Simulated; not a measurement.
# Cs3Bi: band gap under strain, part 2 of 2

Plane waves, PAW. Earlier steps stand in the parts before.

**5. +5.1 % strain along x alone: PBE**

The symmetry is I4/mmm (No. 139, tetragonal); a = 6.619 Å, c = 9.839 Å in the conventional setting, 53.89 Å³ an atom. Around Cs lie 4 Cs at 4.12 Å and 4 Bi at 4.12 Å; around Cs lie 8 Cs at 4.12 Å; around Bi lie 8 Cs at 4.12 Å.

The input, input.yaml:

```yaml
crystal:
  lattice:
    - [0.0, 4.680487689, 4.680487689]
    - [4.9196606099, 0.0, 4.680487689]
    - [4.9196606099, 4.680487689, 0.0]
  atoms:
    - { symbol: Cs, position: [0.25, 0.25, 0.25] }
    - { symbol: Cs, position: [0.75, 0.75, 0.75] }
    - { symbol: Cs, position: [0.5, 0.5, 0.5] }
    - { symbol: Bi, position: [0.0, 0.0, 0.0] }
kpoints:
  mp_grid: { grid: [6, 6, 6] }
  band_path:
    path:
      - [0.0, 0.0, 0.0]
      - [0.5, 0.0, 0.5]
      - [0.625, 0.25, 0.625]
      - [0.375, 0.375, 0.75]
      - [0.5, 0.5, 0.5]
      - [0.5, 0.25, 0.75]
      - [0.0, 0.5, 0.5]
    npoints: 1
hamiltonian:
  xc: pbe
scf:
  occupations: { method: fermi_dirac, width: 0.02 }
  n_extra_bands: 5
output:
  forces: true
  stress: true
  eigenvalues: true
```

On the command line:

```
$ dft run input.yaml --threads 4 --pin off --max-ram 4608MiB --backend cpu --events-out ev --progress --plain --runs-dir out
```

The log of the run:

```text
Warning: RAYON_NUM_THREADS=4 ignored (pool sized by the plan → 4); use --threads N
scf.n_extra_bands = 5 over 21 filled bands (N_el = 42.0): the run solves 26 bands
Engine: dft, aarch64-unknown-linux-gnu
Pseudopotentials: kind: paw
Pseudopotential: Cs, paw, valence charge 9, recommended cutoff 420 eV (normal), Cs.paw
Pseudopotential: Bi, paw, valence charge 15, recommended cutoff 420 eV (normal), Bi.paw
Functional definition: PBE
  parameter kappa = 0.804
  parameter beta = 0.06672455060314922
  exchange = pbe_x(kappa = kappa, mu = beta*pi^2/3)
  correlation = pbe_c(beta = beta)
Crystal: 4 atoms, lattice volume = 215.550 Å³
Basis set: ecut = 420 eV, 4233 PW (Γ), exchange–correlation on 90×96×96 points (8 copies of the dense FFT grid, shifted against one another)
Bands: 26, of which v1, the nominal top of the filled ones, is band 21 counted from 1 (20 counted from 0)
Symmetry: 16 space group operations
Space group: I4/mmm (ITA 139), of the structure as read, at distance tolerance 6.0e-5 Å
k-points: 30 of 216
Non-local potential: Cs, projectors of the file, l = 0: 3, l = 1: 2, l = 2: 2, l = 3: 2
Non-local potential: Bi, projectors of the file, l = 0: 2, l = 1: 2, l = 2: 2, l = 3: 2
PAW form: soft (Blöchl's): semilocal exchange-correlation on the pseudo side does not see the compensation charge
PAW one-centre angular grid: Cs, 194 points (default); XC on 64 Gauss nodes
PAW one-centre angular grid: Bi, 590 points (default); XC on 64 Gauss nodes
Initial density: superposition of atomic densities (neutral atoms: chi_scale 0, normalization atom), corrected by the library's trained network
Initial wavefunctions: pseudopotential atomic-orbital guess
Functional: x = pbe(κ = 0.804, μ = 0.2195149727645171), c = pbe(β = 0.06672455060314922)
SCF iter   1: F=—  HF=-29410.145334 eV  |F-HF|=—  |Δ(HF+E_count)|=         —  Δρ=1.72e-3  dr2=3.29e-2  ethr=1.77e-3  ⟨swp⟩=9.3  Hψ=4124  notcnv=0
preconditioner: auto → Resta (q_TF=auto, 2.077 Å⁻¹)  ε∞=2.8  [insulator: Δε(μ)=0.243 eV  Ē_g=9.742 eV  σ=0.020 eV  W_gap=0.99  n_scr=26 (ndim 8)  ℏωp=12.9 eV  f_vac=0.000  D(μ)=0.00/eV (n_scr^D=0)  ε∞_Penn≈2.8]
SCF iter   2: F=—  HF=-29410.141176 eV  |F-HF|=—  |Δ(HF+E_count)|=   4.16e-3  Δρ=5.75e-4  dr2=9.99e-4  ethr=7.83e-5  ⟨swp⟩=3.6  Hψ=1700  notcnv=0  defer=27
SCF iter   3: F=—  HF=-29410.141068 eV  |F-HF|=—  |Δ(HF+E_count)|=   1.08e-4  Δρ=2.79e-4  dr2=2.80e-4  ethr=2.38e-6  ⟨swp⟩=2.1  Hψ=1275  notcnv=0  defer=29
SCF iter   4: F=—  HF=-29410.141144 eV  |F-HF|=—  |Δ(HF+E_count)|=   7.59e-5  Δρ=7.72e-5  dr2=1.99e-5  ethr=6.66e-7  ⟨swp⟩=2.8  Hψ=1334  notcnv=0  defer=29
SCF iter   5: F=—  HF=-29410.141139 eV  |F-HF|=—  |Δ(HF+E_count)|=   4.89e-6  Δρ=1.46e-5  dr2=1.00e-6  ethr=4.74e-8  ⟨swp⟩=2.0  Hψ=1149  notcnv=0  defer=29
SCF iter   6: F=-29410.141139 eV  HF=-29410.141139 eV  |F-HF|=5.37e-9  |Δ(HF+E_count)|=   3.63e-7  Δρ=2.20e-6  dr2=1.48e-8  ethr=2.38e-10  ⟨swp⟩=10.6  Hψ=4589  notcnv=0
SCF 1 converged in 6 iterations: F = -29410.141139 eV  dr2 = 1.48e-8
NSCF: frozen V_eff on 7 k-points
SCF converged after 6 iterations
Free energy (F): -29410.141139 eV
Harris-Foulkes:  -29410.141139 eV  (|F-HF|=5.37e-9)
Internal energy: -29410.141087 eV  (E = F + TS)
E sigma→0 (E₀):  -29410.141113 eV
Entropy (-TS):   -0.000053 eV (-0.013 meV/atom)
Fermi energy:    5.790557 eV
--- Per-component energies (eV) ---
  E_band       = -306.252809
  E_kinetic    = 729.476592
  E_local      = -2682.694777  (includes V_loc(G=0)·N_el)
  E_nonlocal   = 648.699747
  E_hartree    = 935.085045
  E_xc         = -673.088942
  E_vxc        = -522.445001  (∫ρ·V_xc dr)
  E_paw        = -25864.312386  (= ΣΔE_a)
  E_vpaw       = -349.459471  (= ΣTr[D̂ρ^β])
  E_aug_tail   = -0.000442  (compensation charges beyond the density's cutoff)
  E_ewald      = -2503.305922
  E_smearing   = -0.000053  (= −TS)
  E_closure    = -0.000000  (closes the sum)
  Σ components = -29410.141139   (vs F -29410.141139, Δ=0.00e0)
--- Forces (eV/Å), atoms counted from 1 ---
  atom   1  Cs    -0.00000000     0.00000000    -0.00000000
  atom   2  Cs     0.00000000     0.00000000     0.00000000
  atom   3  Cs     0.00000000    -0.00000000    -0.00000000
  atom   4  Bi     0.00000000     0.00000000    -0.00000000
  max |Σ_I F_I| component: 7.69e-30 eV/Å
--- Stress (GPa, compression-positive) ---
       -0.105284       0.000000       0.000000
        0.000000       0.021535       0.000000
        0.000000      -0.000000       0.021535
  P = ⅓ Tr σ = -0.0207 GPa (-0.207 kbar)
--- Band table (eV; the first three rows and the last of 30) ---
  k-point 0: bands = ["-17.8557", "-17.0059", "-16.9748", "-15.3056", "-15.3056", "-15.3017", "-15.2991", "-15.2944", "-4.8142", "-4.7376", "-4.7376", "-4.0154", "-4.0154", "-3.9278", "-3.6938", "-3.6802", "-3.6802", "-3.2008", "5.2963", "5.3563", "5.3563", "5.8627", "6.8487", "6.9946", "8.5941", "8.6577"]
  k-point 1: bands = ["-17.8539", "-17.0053", "-16.9777", "-15.3056", "-15.3055", "-15.3017", "-15.2990", "-15.2944", "-4.8236", "-4.7524", "-4.7505", "-3.9892", "-3.9801", "-3.9082", "-3.7901", "-3.6949", "-3.6930", "-3.1051", "4.9885", "5.2895", "5.3214", "6.5774", "7.1359", "7.2713", "8.2786", "8.5442"]
  k-point 2: bands = ["-17.8502", "-17.0022", "-16.9854", "-15.3055", "-15.3052", "-15.3017", "-15.2989", "-15.2944", "-4.8409", "-4.7836", "-4.7743", "-3.9607", "-3.9334", "-3.9085", "-3.8285", "-3.7241", "-3.7069", "-3.0001", "4.8494", "5.2686", "5.2867", "7.4871", "7.8159", "7.8938", "7.9350", "8.4309"]
  k-point 29: bands = ["-17.8459", "-16.9987", "-16.9941", "-15.3053", "-15.3048", "-15.3016", "-15.2990", "-15.2944", "-4.9416", "-4.8149", "-4.7233", "-4.1466", "-3.9285", "-3.7553", "-3.7475", "-3.7208", "-3.7097", "-2.9408", "5.0204", "5.3792", "5.5415", "7.1344", "7.2749", "7.9507", "8.1584", "8.5498"]
```

Run time: 3.4 s. Hardware: 4 threads of Arm Neoverse V1, shared host; peak memory 0.6 GiB.

Gap with PBE: 0.16 eV, valence top at (0.00, 0.50, 0.50), conduction bottom at Γ. Least direct gap: 0.51 eV.

Near the gap, in eV above the top of the last filled band v; c is the band after it:

```tsv
point	v−1	v	c	c+1
Γ	-0.34	-0.34	0.16	1.15
X	-0.07	-0.03	1.10	1.34
U	-0.37	-0.21	1.46	1.59
K	-0.37	-0.21	1.46	1.59
L	-0.43	-0.42	2.15	2.33
W	-0.52	-0.18	1.48	1.96
```

**6. +5.1 % strain along x alone: r2SCAN**

input.yaml: that of step 5 with these lines changed.

```diff
@@ -23,5 +23,5 @@
 hamiltonian:
-  xc: pbe
+  xc: r2scan
 scf:
-  occupations: { method: fermi_dirac, width: 0.02 }
+  occupations: { method: fixed }
   n_extra_bands: 5
```

On the command line:

```
$ dft run input.yaml --threads 4 --pin off --max-ram 4608MiB --backend cpu --events-out ev --progress --plain --runs-dir out
```

The log of the run (excerpt; [...] marks lines left out):

```text
Warning: RAYON_NUM_THREADS=4 ignored (pool sized by the plan → 4); use --threads N
scf.n_extra_bands = 5 over 21 filled bands (N_el = 42.0): the run solves 26 bands
[...]
[... 4 set-up lines as earlier in the session ...]
[...]
Crystal: 4 atoms, lattice volume = 215.550 Å³
Basis set: ecut = 500 eV, 5449 PW (Γ), exchange–correlation on 200×200×200 points (64 copies of the dense FFT grid, shifted against one another)
Bands: 26, of which v1, the nominal top of the filled ones, is band 21 counted from 1 (20 counted from 0)
[... 2 set-up lines as earlier in the session ...]
k-points: 30 of 216
[...]
SCF iter   1: F=—  HF=-29470.820770 eV  |F-HF|=—  |Δ(HF+E_count)|=         —  Δρ=5.05e-3  dr2=2.36e-1  dr2_τ=2.74e-3  ethr=1.77e-3  ⟨swp⟩=5.2  Hψ=3443  notcnv=0  defer=69
[...]
SCF iter   7: F=-29470.784448 eV  HF=-29470.784448 eV  |F-HF|=2.01e-9  |Δ(HF+E_count)|=   6.86e-9  Δρ=1.47e-6  dr2=1.14e-8  dr2_τ=1.05e-10  ethr=2.38e-10  ⟨swp⟩=5.0  Hψ=2533  notcnv=0
[...]
NSCF: frozen V_eff on 7 k-points
SCF converged after 7 iterations
Free energy (F): -29470.784448 eV
[...]
E sigma→0 (E₀):  -29470.784448 eV
Fermi energy:    5.621295 eV
[...]
--- Forces (eV/Å), atoms counted from 1 ---
  atom   1  Cs     0.00000000     0.00000000    -0.00000000
  atom   2  Cs     0.00000000     0.00000000     0.00000000
  atom   3  Cs     0.00000000    -0.00000000     0.00000000
  atom   4  Bi     0.00000000     0.00000000    -0.00000000
[...]
--- Stress (GPa, compression-positive) ---
       -0.529811       0.000000       0.000000
        0.000000      -0.392193      -0.000000
        0.000000       0.000000      -0.392193
  P = ⅓ Tr σ = -0.4381 GPa (-4.381 kbar)
--- Band table (eV; the first three rows and the last of 30) ---
[... band rows left out ...]
[...]
```

Run time: 9.1 s. Hardware: 4 threads of Arm Neoverse V1, shared host; peak memory 1.1 GiB.

r2SCAN gives an indirect gap of 0.62 eV, from (0.00, 0.50, 0.50) to Γ; the least direct gap is 0.96 eV.

Stress along x, y, z: -0.53, -0.39, -0.39 GPa (compression positive).

**7. +5.1 % strain along x alone: HSE06**

input.yaml: that of step 6 with these lines changed.

```diff
@@ -11,3 +11,3 @@
 kpoints:
-  mp_grid: { grid: [6, 6, 6] }
+  mp_grid: { grid: [4, 4, 4] }
   band_path:
@@ -23,3 +23,3 @@
 hamiltonian:
-  xc: r2scan
+  xc: hse06
 scf:
@@ -31 +31,5 @@
   eigenvalues: true
+  write_density: true
+  write_potential: true
+  elf: true
+  volumetric_format: npy
```

On the command line:

```
$ dft run input.yaml --threads 4 --pin off --max-ram 4608MiB --backend cpu --events-out ev --progress --plain --runs-dir out
```

The log of the run (excerpt; [...] marks lines left out):

```text
Warning: output.stress: scf.convergence.dr2_threshold = 1e-7 eV (the SCF's general default) is looser than the 4e-10 eV advised for a printed stress (1e-10 eV for each atom of the cell: 4). What an SCF threshold leaves in a stress goes as its square root, and in the free energy as the [...]
Warning: output.stress: scf.exx.energy_threshold = 1e-6 eV is looser than the 4e-8 eV advised for a stress under a hybrid functional (1e-8 eV for each atom of the cell: 4). Every SCF of the exchange loop can meet its threshold on dr2 while the loop round them stops early: no threshold on [...]
Warning: RAYON_NUM_THREADS=4 ignored (pool sized by the plan → 4); use --threads N
scf.n_extra_bands = 5 over 21 filled bands (N_el = 42.0): the run solves 26 bands
[...]
[... 4 set-up lines as earlier in the session ...]
[...]
davidson cushion auto → on  (no smearing: the cushion is to keep the highest requested band from converging to the state above it; pin scf.eigensolver.cushion to override)
[...]
the search or the solves at the SCF's close seem to have found levels that the self-consistency loop had missed (the run counts 2). By its estimate they hold under 1e-12 electrons; where the run keeps them, the occupations were computed again with them
NSCF: frozen V_eff on 7 k-points
hybrid SCF converged: 2 outer / 10 inner (+5 warm-up), last move |dexx| = 3.23e-7 eV, tail = 6.85e-9 eV
Stability not checked: this state was not tested for a lower state beside it, because the functional holds exact exchange (a hybrid, or Hartree-Fock), whose exchange loop this test does not read (fock_operator; see scf.lower_state_search)
Free energy (F): -29428.895338 eV
Frozen-core exchange: fock
[...]
E sigma→0 (E₀):  -29428.895338 eV
Fermi energy:    5.414016 eV
[...]
--- Forces (eV/Å), atoms counted from 1 ---
  atom   1  Cs    -0.00000000     0.00000000    -0.00000000
  atom   2  Cs    -0.00000000     0.00000000     0.00000000
  atom   3  Cs     0.00000000     0.00000000     0.00000000
  atom   4  Bi     0.00000000    -0.00000000     0.00000000
[...]
--- Stress (GPa, compression-positive) ---
       -0.369008       0.000000       0.000000
        0.000000      -0.241244      -0.000000
        0.000000       0.000000      -0.241244
  P = ⅓ Tr σ = -0.2838 GPa (-2.838 kbar)
--- Band table (eV; the first three rows and the last of 13) ---
[... band rows left out ...]
[...]
```

Run time: 2.1 min. Hardware: 4 threads of Arm Neoverse V1, shared host; peak memory 3.8 GiB.

Gap with HSE06: 0.61 eV, valence top at (0.00, 0.50, 0.50), conduction bottom at Γ. Least direct gap: 0.96 eV.

**8. What strain did**

The summary covers parts 1 to 2. Changes of volume or cell count from the first structure of part 1.

Least gap in eV (negative: overlap), with the change from the unstrained cell in brackets:

| state | volume change (%) | PBE | r2SCAN | HSE06 |
| --- | --- | --- | --- | --- |
| +0.9 % biaxial strain in x and y, z held | +1.7 | 0.28 (-0.05) | 0.75 (-0.06) | 0.74 (-0.06) |
| +5.1 % strain along x alone | +5.1 | 0.16 (-0.17) | 0.62 (-0.19) | 0.61 (-0.19) |

With HSE06, of the states in the table +5.1 % strain along x alone shifts the gap most, by -0.194 eV. PBE and HSE06 differ by 0.47 eV on the unstrained gap, and by at most 0.03 eV on its change: PBE follows the response to strain far better than the gap itself. Spin-orbit coupling is left out of the table, though the cell holds Bi (Z = 83); in an element this heavy it can shift bands and gaps by tenths of an eV.
